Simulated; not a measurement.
# Monolayer C with one B in place of C in a 3 × 3 cell: what a tunnelling microscope would see

The task: relax monolayer C with one B in place of C in a 3 × 3 cell and compute the vacuum tail of its states by energy, as an STM tip samples it.

Method: DFT PBE+D3(BJ), scalar-relativistic, plane waves, PAW.

### Step 1. The system as given

It takes space group P6/mmm (No. 191, hexagonal). The conventional cell has a = 2.456 Å, b = 2.456 Å, c = 20.000 Å, α = 90.00°, β = 90.00°, γ = 120.00°. Around C (site symmetry -6m2) lie 3 C at 1.42 Å.

Structure file:

```
C
1.0
     2.45623    0.00000    0.00000
    -1.22811    2.12716    0.00000
     0.00000    0.00000   20.00016
C
2
Direct
  0.00000 0.00000 0.50000
  0.33333 0.66667 0.50000
```

Free-standing sheet.

### Step 2. Relaxing the sheet and its cell in the plane

File input.yaml:

```yaml
crystal:
  lattice:
    - [2.45622751, 0.0, 0.0]
    - [-1.22811375, 2.12715542, 0.0]
    - [0.0, 0.0, 20.0001609214]
  atoms:
    - { symbol: C, position: [0.0, 0.0, 0.500004023] }
    - { symbol: C, position: [0.33333333, 0.66666666, 0.499995977] }
basis:
  ecutwfc: 600.0
  fft_grid_basis: typed
kpoints:
  mp_grid: { grid: [15, 15, 1] }
hamiltonian:
  xc: pbe
  dispersion: d3bj
  pseudopotentials: { kind: paw }
scf:
  occupations: { method: gaussian, width: 0.05 }
output:
  forces: true
  eigenvalues: true
  stress: true
efield:
  axis: 3
  dipole_correction: true
  ramp_width: 0.04
relax:
  adjacent_minimum: "off"
  f_tol: 0.02
  max_steps: 60
  cell: { fix: [c, alpha, beta], stress_tol: 0.05 }
```

The run is started by

```bash
> dft run input.yaml --threads 2 --pin off --max-ram 4423MiB --backend cpu --events-out ev --progress --plain --runs-dir out
```

Standard output:

```text
Warning: the atoms were moved onto the symmetric positions of the space group found under crystal.symmetry.tolerance 1.0e-5 (fractional; no operation is sought that the atoms, as they stand in a round, miss by more than twice it, and no atom is moved by as much as it), and the run uses the moved positions. Before a round's move an operation carried an atom to 1.61e-4 Å from where it should land, the largest such distance. Atom 0 (counting from 0) moved farthest, by 8.05e-5 Å; the longest move in fractions of the cell, of whichever atom, is 0.40 of the tolerance, in 1 round. To run the atoms as typed, lower crystal.symmetry.tolerance until the operations that they miss are no longer found, or set crystal.symmetry.detect: false (a key that needs symmetry detection or time reversal refuses this as the deck is read). The positions used, in the order of the run's atom list: position: [3.2381505022763835e-17, -1.850371680135907e-17, 0.5]; position: [0.33333333333333337, 0.6666666666666667, 0.5]; The lattice was moved too: crystal.lattice keeps the space group found at crystal.symmetry.tolerance 1.0e-5 only nearly: the operation that it misses by the most changes a squared length by the fraction 4.70e-9. The run uses the lattice that is a stretch of the typed one, with no rotation, onto the one that keeps every operation to a double's rounding (on a very oblique basis the stretch itself rounds by more); the deck's lattice vector that moved farthest moved by 2.96e-9 Å. To run the lattice as typed, set crystal.symmetry.tolerance under 1.42e-9, the least fraction by which an operation that the lattice misses changes a squared length (the same key also sets how far an atom may lie from its image, so lowering it can lose operations that the atoms keep only within it), or set crystal.symmetry.detect: false, as for the atoms. crystal.lattice made exact, in Å and degrees: [[2.4562275093451715, -2.886751424557565e-9, 0.0], [-1.2281137521725856, 2.127155422010474, 0.0], [0.0, 0.0, 20.0001609214]]. Pasted over the deck's crystal.lattice, beside positions in fractional coordinates, it runs the same cell (given as lengths and angles, that cell in the form's own orientation, a rigid turn of the misfit's size from the one run here, for which a checkpoint.post_process_only pass over this run's state can be refused: where this run relaxes nothing, give such a pass this deck's own crystal.lattice, as typed; behind a relaxation, as crystal.lattice, the state's own cell, identity.cell in its checkpoint.json), and a matrix so pasted ends this notice, except on a very skew basis of the lattice, where the rounding of the pasted numbers themselves can read as a misfit: the cell is then moved again, and that move is told again. The lattice as run is in this notice's lattice.as_run_ang field (Run.prep()["deck_notices"] in Python, the deck_notice line of an events file, deck_notices of dft run --dry-run=json, or deck_notices in record.json in the deck's checkpoint.write directory).
Warning: RAYON_NUM_THREADS=2 ignored (pool sized by the plan → 2); use --threads N
Engine: dft, x86_64-unknown-linux-gnu
Pseudopotentials: kind: paw
Pseudopotential: C, paw, valence charge 4, recommended cutoff 420 eV (normal), C.paw
Functional definition: PBE
  parameter kappa = 0.804
  parameter beta = 0.06672455060314922
  exchange = pbe_x(kappa = kappa, mu = beta*pi^2/3)
  correlation = pbe_c(beta = beta)
Crystal: 2 atoms, lattice volume = 104.496 Å³
Basis set: ecut = 600 eV, 3463 PW (Γ), exchange–correlation on 40×40×320 points (8 copies of the dense FFT grid, shifted against one another)
Bands: 8, of which v1, the nominal top of the filled ones, is band 4 counted from 1 (3 counted from 0)
Symmetry: 12 space group operations
k-points: 27 of 225
Non-local potential: C, projectors of the file, l = 0: 2, l = 1: 2, l = 2: 1
PAW form: soft (Blöchl's): semilocal exchange-correlation on the pseudo side does not see the compensation charge
PAW one-centre angular grid: C, 110 points (default); XC on 64 Gauss nodes
Initial density: superposition of atomic densities (neutral atoms: chi_scale 0, normalization atom), corrected by the library's trained network
Initial wavefunctions: pseudopotential atomic-orbital guess
Functional: x = pbe(κ = 0.804, μ = 0.2195149727645171), c = pbe(β = 0.06672455060314922)
SCF iter   1: F=—  HF=-502.063469 eV  |F-HF|=—  |Δ(HF+E_count)|=         —  Δρ=1.71e-3  dr2=2.65e-3  ethr=1.77e-3  p=0.000 e·Å  D=3.19e-14 V/Å  ΔV_dip=-0.00 eV  dr2_dipole=1.22e-10  V_vac-E_F(+/−)=4.31/4.31 eV  ⟨swp⟩=5.9  Hψ=1675  notcnv=0
efield: sawtooth ramp at fractional position 0.9800 (placed from the atoms, in the widest stretch of the axis that holds none; the zero of the levels goes with the place), width 0.0400; the density the first Hamiltonian is built on has a dipole p = 0.000 e·Å; the dipole correction subtracts the counter field D = 3.19e-14 V/Å, which shifts the + side's vacuum level by -0.00 eV against the − side's; the planar-averaged density in the ramp window peaks in size at 3.2e-6 e/Å³
preconditioner: auto → LDOS  [metal: Δε(μ)=0.000 eV  Ē_g=16.287 eV  σ=0.050 eV  W_gap=0.00  n_scr=10 (ndim 8)  ℏωp=10.3 eV  f_vac=0.784  D(μ)=0.40/eV (n_scr^D=4)  β→1.0]
SCF iter   2: F=—  HF=-502.063439 eV  |F-HF|=—  |Δ(HF+E_count)|=   2.97e-5  Δρ=3.41e-4  dr2=6.21e-5  ethr=3.31e-5  p=-0.000 e·Å  D=-4.12e-6 V/Å  ΔV_dip=0.00 eV  dr2_dipole=5.80e-10  V_vac-E_F(+/−)=4.20/4.20 eV  ⟨swp⟩=3.4  Hψ=737  notcnv=0
SCF iter   3: F=—  HF=-502.063526 eV  |F-HF|=—  |Δ(HF+E_count)|=   8.71e-5  Δρ=4.47e-5  dr2=2.66e-6  ethr=7.76e-7  p=0.000 e·Å  D=7.78e-6 V/Å  ΔV_dip=-0.00 eV  dr2_dipole=3.12e-10  V_vac-E_F(+/−)=4.21/4.21 eV  ⟨swp⟩=2.0  Hψ=447  notcnv=0
iter 4 did not close the SCF: its close was put off for the readings that it lacked (scf_convergence_deferred on its scf_iter line)
SCF iter   4: F=-502.063529 eV  HF=-502.063528 eV  |F-HF|=6.16e-7  |Δ(HF+E_count)|=   1.95e-6  Δρ=6.69e-6  dr2=4.18e-8  ethr=3.32e-8  p=-0.000 e·Å  D=-5.36e-6 V/Å  ΔV_dip=0.00 eV  dr2_dipole=1.82e-10  V_vac-E_F(+/−)=4.21/4.21 eV  ⟨swp⟩=2.5  Hψ=325  notcnv=0
iter 5 did not close the SCF: its close was put off for the readings that it lacked (scf_convergence_deferred on its scf_iter line)
SCF iter   5: F=-502.063529 eV  HF=-502.063529 eV  |F-HF|=2.24e-8  |Δ(HF+E_count)|=   6.02e-7  Δρ=1.27e-6  dr2=1.98e-9  ethr=5.23e-10  p=0.000 e·Å  D=4.33e-6 V/Å  ΔV_dip=-0.00 eV  dr2_dipole=1.19e-10  V_vac-E_F(+/−)=4.21/4.21 eV  ⟨swp⟩=2.5  Hψ=330  notcnv=0
iter 6 did not close the SCF: its close was put off until two iterations running show no level that it waits for move by more than its bar (scf_convergence_deferred on its scf_iter line)
SCF iter   6: F=-502.063529 eV  HF=-502.063529 eV  |F-HF|=2.56e-9  |Δ(HF+E_count)|=   2.06e-8  Δρ=4.51e-7  dr2=4.34e-10  ethr=2.47e-11  p=-0.000 e·Å  D=-2.33e-6 V/Å  ΔV_dip=0.00 eV  dr2_dipole=3.42e-11  V_vac-E_F(+/−)=4.21/4.21 eV  ⟨swp⟩=4.6  Hψ=1188  notcnv=0
iter 7 did not close the SCF: its close was put off until two iterations running show no level that it waits for move by more than its bar (scf_convergence_deferred on its scf_iter line)
SCF iter   7: F=-502.063529 eV  HF=-502.063529 eV  |F-HF|=3.26e-10  |Δ(HF+E_count)|=   2.50e-9  Δρ=6.83e-8  dr2=9.35e-12  ethr=5.43e-12  p=-0.000 e·Å  D=-3.38e-7 V/Å  ΔV_dip=0.00 eV  dr2_dipole=7.05e-13  V_vac-E_F(+/−)=4.21/4.21 eV  ⟨swp⟩=2.6  Hψ=902  notcnv=0
SCF iter   8: F=-502.063529 eV  HF=-502.063529 eV  |F-HF|=1.15e-11  |Δ(HF+E_count)|=  3.21e-10  Δρ=7.74e-9  dr2=1.06e-13  ethr=1.00e-12  p=-0.000 e·Å  D=-3.03e-8 V/Å  ΔV_dip=0.00 eV  dr2_dipole=6.78e-15  V_vac-E_F(+/−)=4.21/4.21 eV  ⟨swp⟩=1.7  Hψ=718  notcnv=0
SCF 1 converged in 8 iterations: F = -502.063529 eV  dr2 = 1.06e-13
relax step   1: F+E_penalty+E_count = -502.06352889 eV  Δ(F+E_penalty+E_count) = +0.000e0 eV  max|allowed force component| = 1.850e-16 eV/Å  Δτ_max = 0.0000 Å  P = +0.564 GPa  Ω = 104.496 Å³  fix = [c, alpha, beta]  reactions: c -0.001 GPa  (8 SCF iters, dr2 threshold 1.00e-7 eV, accepted)
[... 17 lines left out ...]
relax step   2: F+E_penalty+E_count = -502.06536978 eV  Δ(F+E_penalty+E_count) = -1.841e-3 eV  max|allowed force component| = 3.331e-16 eV/Å  Δτ_max = 0.0000 Å  P = +0.197 GPa  Ω = 105.022 Å³  energy of the carried Pulay correction = -2.666e-5 eV  fix = [c, alpha, beta]  reactions: c -0.001 GPa  (7 SCF iters, dr2 threshold 2.00e-7 eV, accepted)
[... 16 lines left out ...]
relax step   3: F+E_penalty+E_count = -502.06561963 eV  Δ(F+E_penalty+E_count) = -2.499e-4 eV  max|allowed force component| = 5.961e-16 eV/Å  Δτ_max = 0.0000 Å  P = +0.003 GPa  Ω = 105.305 Å³  energy of the carried Pulay correction = -4.094e-5 eV  fix = [c, alpha, beta]  reactions: c -0.001 GPa  (7 SCF iters, dr2 threshold 2.00e-7 eV, accepted)
[... 11 lines left out ...]
relax step   4: F+E_penalty+E_count = -502.06565535 eV  Δ(F+E_penalty+E_count) = -3.572e-5 eV  max|allowed force component| = 5.961e-16 eV/Å  Δτ_max = 0.0000 Å  P = +0.003 GPa  Ω = 105.305 Å³  fix = [c, alpha, beta]  reactions: c -0.001 GPa  stress off target by 4.45e-3 GPa on what of the cell is left free  SCF on the basis re-selected at this cell (its energy is not comparable with the rows above)  (4 SCF iters)
basis re-selected at this cell: Δ(F+E_penalty+E_count) = -3.572e-5 eV, ΔP = -0.000 GPa vs the last step (what re-selecting the basis moved, of the pressure what is left beyond the Pulay correction that the steps carried, after the strain that the cell walked since its last selection, with what the two solves' SCF thresholds leave and, on support functions, any second-order correction that the steps lacked; it is no measure of the basis error at this ecutwfc). This SCF's stress stands 4.45e-3 GPa from its target on what of the cell is left free (relax.cell.stress_tol is 5.00e-2 GPa) and its largest allowed force component is 5.96e-16 eV/Å (relax.f_tol is 2.00e-2 eV/Å): within both
SCF converged after 4 iterations
an eigenvalue changed by more than its tolerance at an iteration that met the thresholds in force, so the SCF went on 1 time: the last check found none over its tolerance
Free energy (F): -502.065655 eV
Harris-Foulkes:  -502.065655 eV  (|F-HF|=1.55e-11)
Internal energy: -502.065154 eV  (E = F + TS)
E sigma→0 (E₀):  -502.065405 eV
Entropy (-TS):   -0.000502 eV (-0.251 meV/atom)
Fermi energy:    -2.355481 eV
Dipole field:    D = -0.000000 V/Å  (p = -0.000000 e·Å, saw-weighted, corrected)
Work function:   Φ+ = 4.2437 eV   Φ− = 4.2437 eV
Levels:          The Fermi level and band energies are counted from a zero that moves with the ramp; work functions are not
--- Per-component energies (eV) ---
  E_band       = -92.045911
  E_kinetic    = 181.611526
  E_local      = -3281.409305  (includes V_loc(G=0)·N_el)
  E_nonlocal   = 54.660766
  E_hartree    = 1542.724374
  E_xc         = -95.913228
  E_vxc        = -118.731292  (∫ρ·V_xc dr)
  E_paw        = -198.705451  (= ΣΔE_a)
  E_vpaw       = -13.626363  (= ΣTr[D̂ρ^β])
  E_aug_tail   = 0.000003  (compensation charges beyond the density's cutoff)
  E_efield     = 0.000000  (sawtooth field / dipole correction)
  E_vefield    = 0.000000  (∫n·V_field dr)
  E_ewald      = 1295.143399
  E_disp       = -0.177238  (pairwise vdW)
  E_smearing   = -0.000502  (= −TS)
  E_closure    = -0.000000  (closes the sum)
  Σ components = -502.065655   (vs F -502.065655, Δ=0.00e0)
--- Forces (eV/Å), atoms counted from 1 ---
  atom   1  C      0.00000000    -0.00000000     0.00000009
  atom   2  C      0.00000000     0.00000000     0.00000009
  max |Σ_I F_I| component: 1.76e-7 eV/Å
--- Stress (GPa, compression-positive) ---
        0.004452      -0.000000      -0.000000
        0.000000       0.004452       0.000000
       -0.000000       0.000000      -0.000704
  P = ⅓ Tr σ = 0.0027 GPa (0.027 kbar)
--- Band table (eV; the first three rows and the last of 27) ---
  k-point 0: bands = ["-21.8798", "-9.9784", "-5.4042", "-5.4042", "0.9046", "1.7018", "2.0806", "2.9858"]
  k-point 1: bands = ["-21.7749", "-9.8528", "-5.8285", "-5.6264", "1.0471", "1.8462", "2.2268", "3.1306"]
  k-point 2: bands = ["-21.4608", "-9.4781", "-6.9561", "-6.1899", "1.4748", "2.2790", "2.6652", "3.5648"]
  k-point 26: bands = ["-14.9610", "-14.9610", "-12.9266", "-2.3555", "-2.3555", "8.2591", "10.5183", "10.5183"]
--- Relaxed structure (3 steps of the walk, 3 accepted, 1 SCFs on fresh bases) ---
  F+E_penalty+E_count = -502.06565535 eV   max|allowed force component| = 5.961e-16 eV/Å   (the final SCF, on the basis selected at the relaxed cell)
  cell:  # Å, volume = 105.3046 Å³
    - [2.4657079673811855, -2.8978936035141884e-9, 1.9977016468181671e-115]
    - [-1.2328539811809431, 2.1353657395147456, -4.323506870512894e-115]
    - [1.6266552738725224e-114, -3.1259425309562498e-114, 20.0001609214]
  atoms:
    - { symbol: C, position: [3.238150502276384e-17, -1.8503716801359068e-17, 0.4999999999999999] }
    - { symbol: C, position: [0.33333333333333326, 0.6666666666666666, 0.4999999999999999] }
```

Run time: 6 s. Hardware: 2 threads of Intel Xeon 6975P-C (Granite Rapids), shared host; peak memory 0.49 GiB.

The steps of the relaxation:

```csv
step,energy from step 1 (eV/cell),largest force component (eV/Å)
1,0.0000,0.0000
2,-0.0018,0.0000
3,-0.0021,0.0000
4,-0.0021,0.0000
```

Step 1 is the start. Step 4 repeats the geometry before it on a plane-wave basis chosen anew for that cell, so its energy need not be comparable with the rows above.

|  | before | after | change |
| --- | --- | --- | --- |
| a (Å) | 2.456 | 2.466 | +0.4 % |
| b (Å) | 2.456 | 2.466 | +0.4 % |
| γ (°) | 120.00 | 120.00 | +0.0 % |
| thickness between outer atoms (Å) | 0.000 | 0.000 |  |

A dipole layer in the vacuum cancels the field that periodic copies would set up if the slab's two faces differ.

This gives work function 4.24 eV.

### Step 3. The cell for the images

B in place of C before relaxation. Layers, bottom to top:

```csv
plane,atoms per cell,height over the lowest (Å)
1,BC17,0.00
```

[end of part 1 of 3]
